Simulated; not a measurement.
# HfB: equation of state with PBE

HfB:

```
CELL_PARAMETERS angstrom
0.00000 2.31000 2.31000
2.31000 0.00000 2.31000
2.31000 2.31000 0.00000
ATOMIC_POSITIONS crystal
Hf 0.50000 0.50000 0.50000
B 0.00000 0.00000 0.00000
```

```
Program             : unnamed code
Task                : equation of state
Functional          : PBE
Potentials or basis : all-electron LAPW, scalar-relativistic
Basis error allowed : 0.0005 eV/atom
k mesh              : 10 × 10 × 10
Occupations         : fermi-dirac, width 0.05 eV
Spin                : no spin polarisation
```

```json
{
 "Equilibrium volume": "14.13 Å³/atom (rough: see the caveat)",
 "Bulk modulus": "167 GPa (rough)"
}
```

Energy against volume, from the lowest point:
| volume (Å³/atom) | energy (meV/atom) |
| --- | --- |
| 11.587 | 280.01 |
| 11.833 | 210.87 |
| 12.080 | 151.80 |
| 12.326 | 101.92 |
| 12.573 | 60.45 |
| 12.819 | 26.69 |
| 13.066 | 0.00 |

All runs of the series together: 78 s on 1 thread of Intel(R) Xeon(R) Platinum 8375C CPU @ 2.90GHz (Ice Lake) (shared host).

Caveat: the minimum lies near or beyond the end of the volumes run. Spin-orbit coupling is left out, which matters for the levels of Hf.
